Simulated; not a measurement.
# MgO: rattled cells

The task, for MgO: compute energies and forces of randomly disturbed cells.

The COD cell was measured well above room temperature, so it is larger than a cold one.

Program: an electronic-structure code. Level of theory: DFT PBE, scalar-relativistic, plane waves, PAW. These are calculated values, not measurements.

2 further runs of the same task are left out: 2 set aside as unsound or not needed.

## 1. The system as given

Symmetry: Fm-3m, No. 225, cubic system. The conventional cell has a = 4.254 Å, b = 4.254 Å, c = 4.254 Å, α = 90.00°, β = 90.00°, γ = 90.00°. Mg (site symmetry m-3m) is surrounded by 6 O at 2.13 Å. O (site symmetry m-3m) is surrounded by 6 Mg at 2.13 Å.

Coordinates:

```
Mg O
1.0
     4.25385    0.00000    0.00000
     0.00000   -4.25385    0.00000
     0.00000    0.00000   -4.25385
Mg O
4 4
Direct
  0.00000 0.00000 0.00000
  0.50000 0.50000 0.00000
  0.50000 0.00000 0.50000
  0.00000 0.50000 0.50000
  0.50000 0.00000 0.00000
  0.00000 0.50000 0.00000
  0.00000 0.00000 0.50000
  0.50000 0.50000 0.50000
```

It is built from the cell relaxed beforehand with the same method (9.62 Å³/atom).

## 2. Zero of energy

The cell is repeated 4 times, 8 atoms in all. Reference values: F = -9976.5559 eV; pressure 0.00 GPa; largest force 0.000 eV/Å; gap on the mesh 4.46 eV. It was computed beforehand with the settings of the runs below.

## 3. Setting up rattled cells

All atoms are moved at random with no net shift, in some cells together with a random strain.

## 4. At rms move = 0.188 Å

Input file input.yaml:

```yaml
crystal:
  lattice:
    - [3.7340641468, -0.0039805319, -0.1954848414]
    - [0.0039805319, -4.7396110172, 0.009772459]
    - [0.1954848414, 0.009772459, -3.973740385]
  atoms:
    - { symbol: Mg, position: [0.0185436435, -0.0077336214, -0.0383987124] }
    - { symbol: Mg, position: [0.4681119899, 0.4997578246, 0.0169725643] }
    - { symbol: Mg, position: [0.5309305949, -0.0315705476, 0.5251217284] }
    - { symbol: Mg, position: [-0.01210096, 0.5107500997, 0.4968833486] }
    - { symbol: O, position: [0.4754642662, 0.0326920733, -0.0205161865] }
    - { symbol: O, position: [0.0077871208, 0.5133234837, -0.0133618872] }
    - { symbol: O, position: [0.0338604699, -0.0338057569, 0.5581298557] }
    - { symbol: O, position: [0.4774028747, 0.5165864446, 0.4751692892] }
basis:
  ecutwfc: 420
kpoints:
  mp_grid: { grid: [6, 6, 6] }
hamiltonian:
  xc: pbe
scf:
  occupations: { method: gaussian, width: 0.05 }
output:
  forces: true
  stress: true
  eigenvalues: true
```

Launch:

```console
$ dft run input.yaml --threads 1 --pin off --max-ram 2560MiB --backend cpu --events-out ev --progress --plain --runs-dir out
```

What it wrote, cut to the lines that bear on the results:

```text
Warning: RAYON_NUM_THREADS=1 ignored (pool sized by the plan → 1); use --threads N
[...]
Pseudopotentials: kind: paw
Pseudopotential: Mg, paw, valence charge 10, recommended cutoff 420 eV (normal), Mg.paw
Pseudopotential: O, paw, valence charge 6, recommended cutoff 420 eV (normal), O.paw
Functional definition: PBE
[...]
Crystal: 8 atoms, lattice volume = 70.146 Å³
Basis set: ecut = 420 eV, 1381 PW (Γ), exchange–correlation on 50×64×54 points (8 copies of the dense FFT grid, shifted against one another)
Bands: 40, of which v1, the nominal top of the filled ones, is band 32 counted from 1 (31 counted from 0)
Symmetry: 1 space group operations
Space group: P1 (ITA 1), of the structure as read, at distance tolerance 4.1e-5 Å
k-points: 112 of 216 (time reversal used)
[...]
SCF iter   1: F=—  HF=-9971.211545 eV  |F-HF|=—  |Δ(HF+E_count)|=         —  Δρ=3.52e-3  dr2=7.39e-3  ethr=1.77e-3  ⟨swp⟩=6.4  Hψ=19237  notcnv=0  defer=35
[...]
SCF iter   7: F=-9971.209241 eV  HF=-9971.209241 eV  |F-HF|=8.29e-9  |Δ(HF+E_count)|=   9.12e-8  Δρ=5.24e-6  dr2=1.36e-8  ethr=1.56e-10  ⟨swp⟩=8.1  Hψ=18863  notcnv=0
[...]
SCF converged after 7 iterations
Free energy (F): -9971.209241 eV
[...]
E sigma→0 (E₀):  -9971.209241 eV
Fermi energy:    11.390080 eV
[...]
--- Forces (eV/Å), atoms counted from 1 ---
  atom   1  Mg    -3.65549875    -0.43715443    -8.48293432
  atom   2  Mg     3.70603687     0.93109558     2.01272876
  atom   3  Mg     0.03740081    -0.25678669     2.99057307
  atom   4  Mg    -0.92607927     0.14855840    -0.15757455
  atom   5  O      4.36811856    -0.37971696    -3.45996092
  atom   6  O     -3.83492682    -0.08400357    -0.46097254
  atom   7  O     -1.90135500     0.06721528     9.61765842
  atom   8  O      2.20626174     0.01072883    -2.05947467
[...]
--- Stress (GPa, compression-positive) ---
       76.809518       0.818943      16.889800
        0.818947       2.143413       3.866495
       16.889796       3.866499      69.365182
  P = ⅓ Tr σ = 49.4394 GPa (494.394 kbar)
--- Band table (eV; the first three rows and the last of 112) ---
[...]
```

Wall time 45 s (1 thread of Arm Neoverse N1, shared host); peak memory 0.44 GiB.

## 5. Variant: n_extra_bands 16

Changes to input.yaml since step 4:

```diff
@@ -22,5 +22,6 @@
   occupations: { method: gaussian, width: 0.05 }
+  n_extra_bands: 16
 output:
   forces: true
+  eigenvalues: true
   stress: true
-  eigenvalues: true
```

Launch:

```console
$ dft run input.yaml --threads 1 --pin off --max-ram 2560MiB --backend cpu --events-out ev --progress --plain --runs-dir out
```

What it wrote:

```text
Warning: RAYON_NUM_THREADS=1 ignored (pool sized by the plan → 1); use --threads N
scf.n_extra_bands = 16 over 32 filled bands (N_el = 64.0): the run solves 48 bands
Engine: dft, aarch64-unknown-linux-gnu
[... 4 set-up lines as earlier in the session ...]
  parameter kappa = 0.804
  parameter beta = 0.06672455060314922
  exchange = pbe_x(kappa = kappa, mu = beta*pi^2/3)
  correlation = pbe_c(beta = beta)
Crystal: 8 atoms, lattice volume = 70.146 Å³
Basis set: ecut = 420 eV, 1381 PW (Γ), exchange–correlation on 50×64×54 points (8 copies of the dense FFT grid, shifted against one another)
Bands: 48, of which v1, the nominal top of the filled ones, is band 32 counted from 1 (31 counted from 0)
[... 2 set-up lines as earlier in the session ...]
k-points: 112 of 216 (time reversal used)
Non-local potential: Mg, projectors of the file, l = 0: 3, l = 1: 2, l = 2: 1
Non-local potential: O, projectors of the file, l = 0: 2, l = 1: 2, l = 2: 1
PAW form: soft (Blöchl's): semilocal exchange-correlation on the pseudo side does not see the compensation charge
PAW one-centre angular grid: Mg, 110 points (default); XC on 64 Gauss nodes
PAW one-centre angular grid: O, 110 points (default); XC on 64 Gauss nodes
Initial density: superposition of atomic densities (neutral atoms: chi_scale 0, normalization atom), corrected by the library's trained network
Initial wavefunctions: pseudopotential atomic-orbital guess
Functional: x = pbe(κ = 0.804, μ = 0.2195149727645171), c = pbe(β = 0.06672455060314922)
SCF iter   1: F=—  HF=-9971.211528 eV  |F-HF|=—  |Δ(HF+E_count)|=         —  Δρ=3.56e-3  dr2=7.62e-3  ethr=1.77e-3  ⟨swp⟩=5.9  Hψ=23264  notcnv=0  defer=590
preconditioner: auto → Resta (q_TF=auto, 2.687 Å⁻¹)  ε∞=2.7  [insulator: Δε(μ)=4.143 eV  Ē_g=19.247 eV  σ=0.050 eV  W_gap=1.00  n_scr=24 (ndim 8)  ℏωp=25.1 eV  f_vac=0.000  D(μ)=0.00/eV (n_scr^D=0)  ε∞_Penn≈2.7]
SCF iter   2: F=—  HF=-9971.209313 eV  |F-HF|=—  |Δ(HF+E_count)|=   2.21e-3  Δρ=1.71e-3  dr2=1.84e-3  ethr=1.19e-5  ⟨swp⟩=2.1  Hψ=8612  notcnv=0  defer=792
SCF iter   3: F=—  HF=-9971.209038 eV  |F-HF|=—  |Δ(HF+E_count)|=   2.75e-4  Δρ=4.33e-4  dr2=9.75e-5  ethr=2.88e-6  ⟨swp⟩=2.9  Hψ=7694  notcnv=0  defer=792
SCF iter   4: F=—  HF=-9971.209242 eV  |F-HF|=—  |Δ(HF+E_count)|=   2.04e-4  Δρ=1.69e-4  dr2=1.73e-5  ethr=1.52e-7  ⟨swp⟩=2.0  Hψ=7785  notcnv=0  defer=792
SCF iter   5: F=—  HF=-9971.209241 eV  |F-HF|=—  |Δ(HF+E_count)|=   6.48e-7  Δρ=3.45e-5  dr2=5.05e-7  ethr=2.71e-8  ⟨swp⟩=2.0  Hψ=7798  notcnv=0  defer=792
SCF iter   6: F=-9971.209241 eV  HF=-9971.209241 eV  |F-HF|=1.27e-8  |Δ(HF+E_count)|=   2.09e-7  Δρ=7.20e-6  dr2=2.84e-8  ethr=1.56e-10  ⟨swp⟩=11.1  Hψ=29191  notcnv=0
SCF 1 converged in 6 iterations: F = -9971.209241 eV  dr2 = 2.84e-8
SCF converged after 6 iterations
Free energy (F): -9971.209241 eV
Harris-Foulkes:  -9971.209241 eV  (|F-HF|=1.27e-8)
Internal energy: -9971.209241 eV  (E = F + TS)
E sigma→0 (E₀):  -9971.209241 eV
Fermi energy:    11.390088 eV
--- Per-component energies (eV) ---
  E_band       = -1111.839063
  E_kinetic    = 1043.550807
  E_local      = -6571.456065  (includes V_loc(G=0)·N_el)
  E_nonlocal   = 574.606509
  E_hartree    = 2315.005305
  E_xc         = -426.610190
  E_vxc        = -547.075466  (∫ρ·V_xc dr)
  E_paw        = -1797.511534  (= ΣΔE_a)
  E_vpaw       = -241.487189  (= ΣTr[D̂ρ^β])
  E_aug_tail   = 0.010114  (compensation charges beyond the density's cutoff)
  E_ewald      = -5108.804185
  E_smearing   = -0.000000  (= −TS)
  E_closure    = 0.000000  (closes the sum)
  Σ components = -9971.209241   (vs F -9971.209241, Δ=0.00e0)
--- Forces (eV/Å), atoms counted from 1 ---
  atom   1  Mg    -3.65544446    -0.43718113    -8.48302191
  atom   2  Mg     3.70603659     0.93112612     2.01271928
  atom   3  Mg     0.03739834    -0.25679394     2.99051340
  atom   4  Mg    -0.92606559     0.14855484    -0.15756735
  atom   5  O      4.36810764    -0.37970723    -3.45992847
  atom   6  O     -3.83494184    -0.08400122    -0.46097340
  atom   7  O     -1.90135491     0.06720633     9.61767224
  atom   8  O      2.20625604     0.01072371    -2.05948127
  max |Σ_I F_I| component: 7.25e-5 eV/Å
--- Stress (GPa, compression-positive) ---
       76.809321       0.818958      16.889778
        0.818960       2.143333       3.866471
       16.889774       3.866477      69.365139
  P = ⅓ Tr σ = 49.4393 GPa (494.393 kbar)
--- Band table (eV; the first three rows and the last of 112) ---
  k-point 0: bands = ["-63.0795", "-63.0720", "-62.9068", "-62.7118", "-29.9263", "-29.9042", "-29.8995", "-29.8676", "-29.7922", "-29.7751", "-29.7177", "-29.6675", "-29.6224", "-29.5600", "-29.4880", "-29.4309", "-8.8099", "-7.5542", "-6.8453", "-6.7309", "4.1942", "4.8541", "5.0661", "6.5458", "6.6995", "7.5323", "7.6223", "8.0048", "8.3700", "8.6278", "8.7819", "9.2954", "13.4848", "17.6828", "18.0634", "18.2355", "19.1700", "19.8286", "21.6196", "21.7763", "22.9519", "23.2200", "24.3183", "25.3537", "26.4702", "26.9378", "27.7017", "28.1124"]
  k-point 1: bands = ["-63.0793", "-63.0719", "-62.9070", "-62.7119", "-29.9252", "-29.8983", "-29.8955", "-29.8674", "-29.7924", "-29.7748", "-29.7182", "-29.6754", "-29.6237", "-29.5652", "-29.4882", "-29.4321", "-8.6866", "-7.4952", "-6.9583", "-6.7508", "4.3264", "5.0085", "5.1902", "6.5190", "6.7302", "7.1556", "7.4280", "8.0268", "8.1489", "8.4204", "8.7430", "8.9425", "14.0357", "17.6986", "18.2921", "18.5149", "19.3157", "20.1168", "21.6916", "22.0366", "22.9476", "23.5366", "23.9924", "25.4692", "26.3541", "26.6800", "27.3238", "27.8710"]
  k-point 2: bands = ["-63.0788", "-63.0717", "-62.9075", "-62.7121", "-29.9231", "-29.8891", "-29.8828", "-29.8670", "-29.7927", "-29.7743", "-29.7195", "-29.6928", "-29.6265", "-29.5758", "-29.4884", "-29.4345", "-8.3575", "-7.4475", "-7.1557", "-6.8325", "4.7154", "5.4708", "5.5086", "6.2991", "6.5600", "6.6586", "7.1627", "7.4965", "7.7751", "8.2501", "8.3626", "8.6638", "15.2068", "17.4326", "18.7230", "19.0212", "19.7696", "20.9409", "21.6701", "22.1643", "22.8753", "23.5192", "24.7908", "25.6300", "25.8857", "26.6449", "26.8946", "27.4023"]
  k-point 111: bands = ["-63.0762", "-63.0738", "-62.9074", "-62.7123", "-29.9388", "-29.9302", "-29.8960", "-29.8794", "-29.8134", "-29.7991", "-29.7150", "-29.6614", "-29.6138", "-29.5427", "-29.4871", "-29.4323", "-7.4395", "-7.2725", "-7.1209", "-7.0131", "3.8287", "4.0849", "4.1725", "4.3505", "7.4619", "7.7218", "7.8001", "7.8748", "7.9650", "8.0643", "8.8128", "9.0357", "16.0562", "16.6179", "16.9662", "17.1287", "20.2156", "21.4374", "21.6901", "22.5011", "24.2770", "25.0908", "25.5311", "26.0316", "27.8391", "28.0507", "29.1929", "29.2771"]
```

Run time: 51 s. Hardware: 1 thread of Arm Neoverse N1, shared host; peak memory 0.48 GiB.

| run | ending | energy change | pressure (GPa) | gap (eV) | force (eV/Å) | cycles | time |
| --- | --- | --- | --- | --- | --- | --- | --- |
| step 4 | converged | 0 | 49.4 | 4.19 | 9.80 | 7 | 45 s |
| variant | converged | 0.0 meV/atom | 49.4 | 4.19 | 9.80 | 6 | 51 s |

With the changed band count the energy agrees within 0.5 meV/atom. Cost: 6 SCF cycles against 7.

## 6. rms move = 0.378 Å

Input file input.yaml:

```yaml
crystal:
  lattice:
    - [4.1988375449, 0.0368476175, 0.1514739202]
    - [-0.0368476175, -4.1872417969, -0.1587227536]
    - [-0.1514739202, -0.1587227536, -4.24673844]
  atoms:
    - { symbol: Mg, position: [0.0455332116, -0.0011012966, 0.0053410534] }
    - { symbol: Mg, position: [0.5510396379, 0.4532093606, 0.0161803201] }
    - { symbol: Mg, position: [0.4859106685, -0.1091851559, 0.4380907233] }
    - { symbol: Mg, position: [-0.1283644111, 0.5018330842, 0.4718890182] }
    - { symbol: O, position: [0.4943552083, 0.0437365133, -0.0031812312] }
    - { symbol: O, position: [-0.0151619789, 0.5185356622, 0.0346874282] }
    - { symbol: O, position: [0.0874864811, 0.0975017452, 0.4997748709] }
    - { symbol: O, position: [0.4792011825, 0.4954700869, 0.537217817] }
basis:
  ecutwfc: 420
kpoints:
  mp_grid: { grid: [6, 6, 6] }
hamiltonian:
  xc: pbe
scf:
  occupations: { method: gaussian, width: 0.05 }
output:
  forces: true
  stress: true
  eigenvalues: true
```

Launch:

```console
$ dft run input.yaml --threads 1 --pin off --max-ram 2560MiB --backend cpu --events-out ev --progress --plain --runs-dir out
```

What it wrote, cut to the lines that bear on the results:

```text
Warning: RAYON_NUM_THREADS=1 ignored (pool sized by the plan → 1); use --threads N
[...]
[... 4 set-up lines as earlier in the session ...]
[...]
Crystal: 8 atoms, lattice volume = 74.458 Å³
Basis set: ecut = 420 eV, 1449 PW (Γ), exchange–correlation on 60×60×60 points (8 copies of the dense FFT grid, shifted against one another)
Bands: 40, of which v1, the nominal top of the filled ones, is band 32 counted from 1 (31 counted from 0)
[... 1 set-up line as earlier in the session ...]
Space group: P1 (ITA 1), of the structure as read, at distance tolerance 4.2e-5 Å
k-points: 112 of 216 (time reversal used)
[...]
SCF iter   6: F=-9969.386688 eV  HF=-9969.386688 eV  |F-HF|=2.55e-10  |Δ(HF+E_count)|=   8.44e-8  Δρ=4.28e-6  dr2=1.19e-8  ethr=1.56e-10  ⟨swp⟩=7.7  Hψ=19135  notcnv=0
[...]
SCF converged after 6 iterations
Free energy (F): -9969.386688 eV
[...]
E sigma→0 (E₀):  -9969.386688 eV
Fermi energy:    10.375888 eV
[...]
--- Forces (eV/Å), atoms counted from 1 ---
  atom   1  Mg    -1.54943203    -0.98587490     1.20862698
  atom   2  Mg    -3.68698577    -2.96257983     1.97469517
  atom   3  Mg    -1.21912469    -7.72362818    -1.55252766
  atom   4  Mg     8.94962719     1.39032675    -2.05003821
  atom   5  O      1.80004855     4.95307809    -0.51636097
  atom   6  O      1.22178576    -1.04834933     1.14170200
  atom   7  O     -3.34156823     3.71868489     0.02339090
  atom   8  O     -2.17437674     2.65835668    -0.22949537
[...]
--- Stress (GPa, compression-positive) ---
       42.856793       0.523657     -11.382400
        0.523653      47.171075     -11.747232
      -11.382402     -11.747229      19.113936
  P = ⅓ Tr σ = 36.3806 GPa (363.806 kbar)
--- Band table (eV; the first three rows and the last of 112) ---
[...]
```

Run time: 43 s. Hardware: 1 thread of Arm Neoverse N1, shared host; peak memory 0.45 GiB.

(Continued in part 2 of 2.)
